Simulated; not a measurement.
# CH7NSiZn: a spread of methods and bases, part 2 of 2

Gaussian basis; the settings change from run to run.

### 6 B3LYP/aug-pcseg-2

Set apart from the defaults: multiplicity 3, restricted open-shell orbitals.

in.yaml

```yaml
crystal:
  periodic: [false, false, false]
  atoms:
    - {symbol: C, position_ang: [-1.351997, 1.628684, 0.168625]}
    - {symbol: Si, position_ang: [0.362797, 1.075323, -0.385215]}
    - {symbol: Zn, position_ang: [0.784069, -1.214489, -0.043390]}
    - {symbol: N, position_ang: [1.198268, -2.977139, 0.173333]}
    - {symbol: H, position_ang: [-2.130897, 1.090473, -0.375797]}
    - {symbol: H, position_ang: [-1.497239, 1.441689, 1.234767]}
    - {symbol: H, position_ang: [-1.488122, 2.697495, -0.011084]}
    - {symbol: H, position_ang: [1.384261, 1.888890, 0.341376]}
    - {symbol: H, position_ang: [0.530102, 1.413326, -1.831005]}
    - {symbol: H, position_ang: [1.494575, -3.344062, 1.064765]}
    - {symbol: H, position_ang: [0.714183, -3.700191, -0.336366]}
basis:
  gaussian: {orbitals: aug-pcseg-2}
magnetization: {spin_polarized: false, initial_magnetization: 2}
hamiltonian: {xc: {name: B3LYP}}
output: {forces: true}
```

Run with:

```bash
dft run in.yaml --threads 4 --pin off --events-out ev --progress --plain --max-ram 10444MiB
```

Output, cut to the lines that bear on the results:

```text
Functional definition: B3LYP
  name "B3LYP"
  cite "Stephens, Devlin, Chabalowski & Frisch, J. Phys. Chem. 98, 11623 (1994) doi:10.1021/j100096a001"
  cite "Becke, Phys. Rev. A 38, 3098 (1988) doi:10.1103/PhysRevA.38.3098"
  cite "Lee, Yang & Parr, Phys. Rev. B 37, 785 (1988) doi:10.1103/PhysRevB.37.785"
  cite "Vosko, Wilk & Nusair, Can. J. Phys. 58, 1200 (1980) doi:10.1139/p80-159"
[...]
1748 factors; their error is unknown
[...]
mean field -58939.60509661 eV, -2165.9905366010 hartree, gradient 7.2e-6 eV, S^2 2.000000; 10 other end points of the search recorded, 0 dependent functions left out
[...]
reference -58939.60553310 eV, -2165.9905526419 hartree; 33, 31 occupied and 351, 353 virtual orbitals, 1748 factors
Total energy: -58939.60553310 eV, -2165.9905526419 hartree
Atom 0 at    -1.351997     1.628684     0.168625 Å, force    -0.136711    -0.413189     0.169011 eV/Å
Atom 1 at     0.362797     1.075323    -0.385215 Å, force    -0.356791     0.760593     0.003616 eV/Å
Atom 2 at     0.784069    -1.214489    -0.043390 Å, force    -0.172092     1.179436    -0.403171 eV/Å
Atom 3 at     1.198268    -2.977139     0.173333 Å, force     0.539778    -1.366082     0.077613 eV/Å
Atom 4 at    -2.130897     1.090473    -0.375797 Å, force     0.075800     0.057586     0.021012 eV/Å
Atom 5 at    -1.497239     1.441689     1.234767 Å, force    -0.004737     0.062303    -0.054464 eV/Å
Atom 6 at    -1.488122     2.697495    -0.011084 Å, force     0.150512     0.024420    -0.032363 eV/Å
Atom 7 at     1.384261     1.888890     0.341376 Å, force     0.018754     0.038354     0.012471 eV/Å
Atom 8 at     0.530102     1.413326    -1.831005 Å, force     0.145313    -0.198555     0.003349 eV/Å
Atom 9 at     1.494575    -3.344062     1.064765 Å, force    -0.027803    -0.057179     0.217322 eV/Å
Atom 10 at     0.714183    -3.700191    -0.336366 Å, force    -0.232023    -0.087687    -0.014397 eV/Å
Dipole moment:    -0.052760    -0.352144     0.174605 e Å
```

It took 4 min on 4 threads of Intel Xeon at 2.50GHz, shared host; peak memory 3 GiB.

Largest force 1.471 eV/Å, dipole 1.90 D.

### 7 r2SCANh/ANO-RCC-VTZP

in.yaml, as its differences from that of step 6:

```diff
@@ -15,5 +15,4 @@
 basis:
-  gaussian: {orbitals: aug-pcseg-2}
-magnetization: {spin_polarized: false, initial_magnetization: 2}
-hamiltonian: {xc: {name: B3LYP}}
+  gaussian: {orbitals: ANO-RCC-VTZP}
+hamiltonian: {xc: {name: r2SCANh}}
 output: {forces: true}
```

Launched as before.

Output, cut to the lines that bear on the results:

```text
Functional definition: r2SCANh
  name "r2SCANh"
  cite "Bursch, Neugebauer, Ehlert & Grimme, J. Chem. Phys. 156, 134105 (2022) doi:10.1063/5.0086040"
  cite "Furness, Kaplan, Ning, Perdew & Sun, J. Phys. Chem. Lett. 11, 8208 (2020) doi:10.1021/acs.jpclett.0c02405"
  cite "Furness, Kaplan, Ning, Perdew & Sun, J. Phys. Chem. Lett. 11, 9248 (2020) doi:10.1021/acs.jpclett.0c03077"
  parent r2scan
[...]
1759 factors; their error is unknown
[...]
mean field -59404.74324036 eV, -2183.0840481021 hartree, gradient 8.3e-6 eV, S^2 0.000000; 0 other end points of the search recorded, 0 dependent functions left out
[...]
reference -59404.74325937 eV, -2183.0840488007 hartree; 32, 32 occupied and 219, 219 virtual orbitals, 1759 factors
Total energy: -59404.74325937 eV, -2183.0840488007 hartree
Relativity: scalar
Atom 0 at    -1.351997     1.628684     0.168625 Å, force    -0.065909    -0.003653     0.026164 eV/Å
Atom 1 at     0.362797     1.075323    -0.385215 Å, force     0.092166    -0.246843     0.018367 eV/Å
Atom 2 at     0.784069    -1.214489    -0.043390 Å, force     0.006670    -0.029447     0.005789 eV/Å
Atom 3 at     1.198268    -2.977139     0.173333 Å, force    -0.056537     0.312030    -0.044848 eV/Å
Atom 4 at    -2.130897     1.090473    -0.375797 Å, force     0.063291     0.053881     0.054228 eV/Å
Atom 5 at    -1.497239     1.441689     1.234767 Å, force     0.004228     0.020894    -0.097074 eV/Å
Atom 6 at    -1.488122     2.697495    -0.011084 Å, force     0.013384    -0.093032     0.014900 eV/Å
Atom 7 at     1.384261     1.888890     0.341376 Å, force    -0.035160    -0.045404    -0.023363 eV/Å
Atom 8 at     0.530102     1.413326    -1.831005 Å, force    -0.005784    -0.025982     0.054280 eV/Å
Atom 9 at     1.494575    -3.344062     1.064765 Å, force    -0.037303     0.016398    -0.056004 eV/Å
Atom 10 at     0.714183    -3.700191    -0.336366 Å, force     0.020954     0.041158     0.047562 eV/Å
Dipole moment:    -0.237610    -0.049480     0.121294 e Å
```

Wall time 30 s (4 threads of Intel Xeon at 2.50GHz, shared host); peak memory 1.1 GiB.

Largest force 0.320 eV/Å, dipole 1.30 D.

### 8 r2SCAN/6-31G

This run has multiplicity 3, D4 dispersion.

in.yaml, as its differences from that of step 7:

```diff
@@ -15,4 +15,5 @@
 basis:
-  gaussian: {orbitals: ANO-RCC-VTZP}
-hamiltonian: {xc: {name: r2SCANh}}
+  gaussian: {orbitals: 6-31G}
+magnetization: {spin_polarized: true, initial_magnetization: 2}
+hamiltonian: {xc: {name: r2SCAN}, dispersion: d4}
 output: {forces: true}
```

The command is unchanged.

Output, cut to the lines that bear on the results:

```text
Functional definition: r2SCAN
  name "r2SCAN"
  cite "Furness, Kaplan, Ning, Perdew & Sun, J. Phys. Chem. Lett. 11, 8208 (2020) doi:10.1021/acs.jpclett.0c02405"
  cite "Furness, Kaplan, Ning, Perdew & Sun, J. Phys. Chem. Lett. 11, 9248 (2020) doi:10.1021/acs.jpclett.0c03077"
  parent r2scan
[...]
913 factors; integrals over basis functions are off by at most 2.8e-4 eV
[...]
mean field -58920.84524238 eV, -2165.3011246740 hartree, gradient 6.8e-7 eV, S^2 2.007766; 10 other end points of the search recorded, 0 dependent functions left out
[...]
reference -58920.84526397 eV, -2165.3011254675 hartree; 33, 31 occupied and 41, 43 virtual orbitals, 913 factors
Total energy: -58920.89254296 eV, -2165.3028629385 hartree
Atom 0 at    -1.351997     1.628684     0.168625 Å, force    -0.498132    -0.095352     0.229970 eV/Å
Atom 1 at     0.362797     1.075323    -0.385215 Å, force    -0.035757    -0.190567     0.144197 eV/Å
Atom 2 at     0.784069    -1.214489    -0.043390 Å, force     0.195807     0.786356    -0.492972 eV/Å
Atom 3 at     1.198268    -2.977139     0.173333 Å, force    -0.212686    -0.548864     0.285174 eV/Å
Atom 4 at    -2.130897     1.090473    -0.375797 Å, force    -0.050480    -0.037975    -0.079641 eV/Å
Atom 5 at    -1.497239     1.441689     1.234767 Å, force    -0.016321     0.023397     0.121382 eV/Å
Atom 6 at    -1.488122     2.697495    -0.011084 Å, force     0.050815     0.204169    -0.044327 eV/Å
Atom 7 at     1.384261     1.888890     0.341376 Å, force     0.269303     0.332050     0.201170 eV/Å
Atom 8 at     0.530102     1.413326    -1.831005 Å, force     0.124060    -0.006383    -0.407227 eV/Å
Atom 9 at     1.494575    -3.344062     1.064765 Å, force     0.381960    -0.129375     0.488204 eV/Å
Atom 10 at     0.714183    -3.700191    -0.336366 Å, force    -0.208569    -0.337455    -0.445928 eV/Å
Dipole moment:    -0.099869    -0.580702     0.221897 e Å
```

It took 30 s on 4 threads of Intel Xeon at 2.50GHz, shared host.

Largest force 0.949 eV/Å, dipole 3.02 D, ⟨S²⟩ 2.008.

### 9 PBE0/aug-pcseg-2

Set apart from the defaults: atoms shaken by 0.08 Å, D3(BJ) with three-body dispersion, relativity set to scalar.

in.yaml

```yaml
crystal:
  periodic: [false, false, false]
  atoms:
    - {symbol: C, position_ang: [-1.414220, 1.591398, 0.129542]}
    - {symbol: Si, position_ang: [0.308177, 1.172256, -0.255016]}
    - {symbol: Zn, position_ang: [0.503428, -1.264000, -0.105312]}
    - {symbol: N, position_ang: [1.185025, -3.136844, 0.245199]}
    - {symbol: H, position_ang: [-2.051512, 1.120084, -0.337864]}
    - {symbol: H, position_ang: [-1.442856, 1.535938, 1.167400]}
    - {symbol: H, position_ang: [-1.425637, 2.755351, 0.097392]}
    - {symbol: H, position_ang: [1.338846, 1.836087, 0.317621]}
    - {symbol: H, position_ang: [0.551429, 1.421185, -1.888927]}
    - {symbol: H, position_ang: [1.559780, -3.302434, 0.971377]}
    - {symbol: H, position_ang: [0.724446, -3.622924, -0.293221]}
basis:
  gaussian: {orbitals: aug-pcseg-2}
hamiltonian: {xc: {name: PBE0}, dispersion: d3bjatm, pseudopotentials: {relativity: scalar}}
output: {forces: true}
```

Launched as before.

Output, cut to the lines that bear on the results:

```text
Functional definition: PBE0
  name "PBE0"
  cite "Adamo & Barone, J. Chem. Phys. 110, 6158 (1999) doi:10.1063/1.478522"
  cite "Perdew, Burke & Ernzerhof, Phys. Rev. Lett. 77, 3865 (1996) doi:10.1103/PhysRevLett.77.3865"
  parent pbe
[...]
1755 factors; their error is unknown
[...]
mean field -59301.21910664 eV, -2179.2796063591 hartree, gradient 3.3e-5 eV, S^2 0.000000; 0 other end points of the search recorded, 0 dependent functions left out
[...]
reference -59301.21916505 eV, -2179.2796085055 hartree; 32, 32 occupied and 352, 352 virtual orbitals, 1755 factors
Total energy: -59301.40390023 eV, -2179.2863973982 hartree
Relativity: scalar
Atom 0 at    -1.414220     1.591398     0.129542 Å, force     6.923086     8.112187     4.209021 eV/Å
Atom 1 at     0.308177     1.172256    -0.255016 Å, force    -1.091234    -3.202955    -4.641587 eV/Å
Atom 2 at     0.503428    -1.264000    -0.105312 Å, force     1.456523    -1.176922     0.901099 eV/Å
Atom 3 at     1.185025    -3.136844     0.245199 Å, force    -1.731697    12.695655    -6.777617 eV/Å
Atom 4 at    -2.051512     1.120084    -0.337864 Å, force    -6.652155    -4.412183    -4.645757 eV/Å
Atom 5 at    -1.442856     1.535938     1.167400 Å, force    -0.687835    -0.912514     2.090347 eV/Å
Atom 6 at    -1.425637     2.755351     0.097392 Å, force    -0.642790    -1.772378    -0.797686 eV/Å
Atom 7 at     1.338846     1.836087     0.317621 Å, force     2.081939     1.644464     1.672862 eV/Å
Atom 8 at     0.551429     1.421185    -1.888927 Å, force    -0.258503    -0.202227     1.938316 eV/Å
Atom 9 at     1.559780    -3.302434     0.971377 Å, force     5.892170    -3.546481    11.995092 eV/Å
Atom 10 at     0.724446    -3.622924    -0.293221 Å, force    -5.289503    -7.226646    -5.944091 eV/Å
Dipole moment:    -0.377493     0.274386     0.165343 e Å
```

Wall time 26 s (4 threads of Intel Xeon at 2.50GHz, shared host); peak memory 1.8 GiB.

Largest force 14.495 eV/Å, dipole 2.38 D.

### 10 All runs side by side

| level | charge | multiplicity | geometry | functions | energy (eV) | time |
| --- | --- | --- | --- | --- | --- | --- |
| PBE0-DH/def2-SVP | 1 | 2 | shaken | 112 | -58899.811 | 13 s |
| B3LYP5/def2-mTZVPP | 1 | 2 | shaken, point charge | 138 | -58916.068 | 72 s |
| wB97M-V/6-31G* | 1 | 2 | shaken | 99 | -58916.072 | 16 s |
| wB97/def2-SVP | 0 | 1 | shaken | 112 | -58930.307 | 5.5 s |
| B3LYP/aug-pcseg-2 | 0 | 3 | relaxed | 384 | -58939.606 | 4 min |
| r2SCANh/ANO-RCC-VTZP | 0 | 1 | relaxed | 251 | -59404.743 | 30 s |
| r2SCAN/6-31G | 0 | 3 | relaxed | 74 | -58920.893 | 30 s |
| PBE0/aug-pcseg-2 | 0 | 1 | shaken | 384 | -59301.404 | 26 s |

### 11 Outcome

The summary covers parts 1 to 2.

```
quantity                     value
    runs                         8
quickest      wB97/def2-SVP, 5.5 s
 slowest  B3LYP/aug-pcseg-2, 4 min
```

**Reading.** The runs differ in state or geometry as well as level, so their energies can't be set against each other. Run time spans a factor of 44, from wB97/def2-SVP to B3LYP/aug-pcseg-2. The jobs differ in tasks and options as well as level. At the PBE0-D4/def2-TZVP geometry and in the same state, runs without warnings or point charges leave forces up to 0.32 eV/Å (r2SCANh/ANO-RCC-VTZP), against 14.5 eV/Å where the atoms were moved.
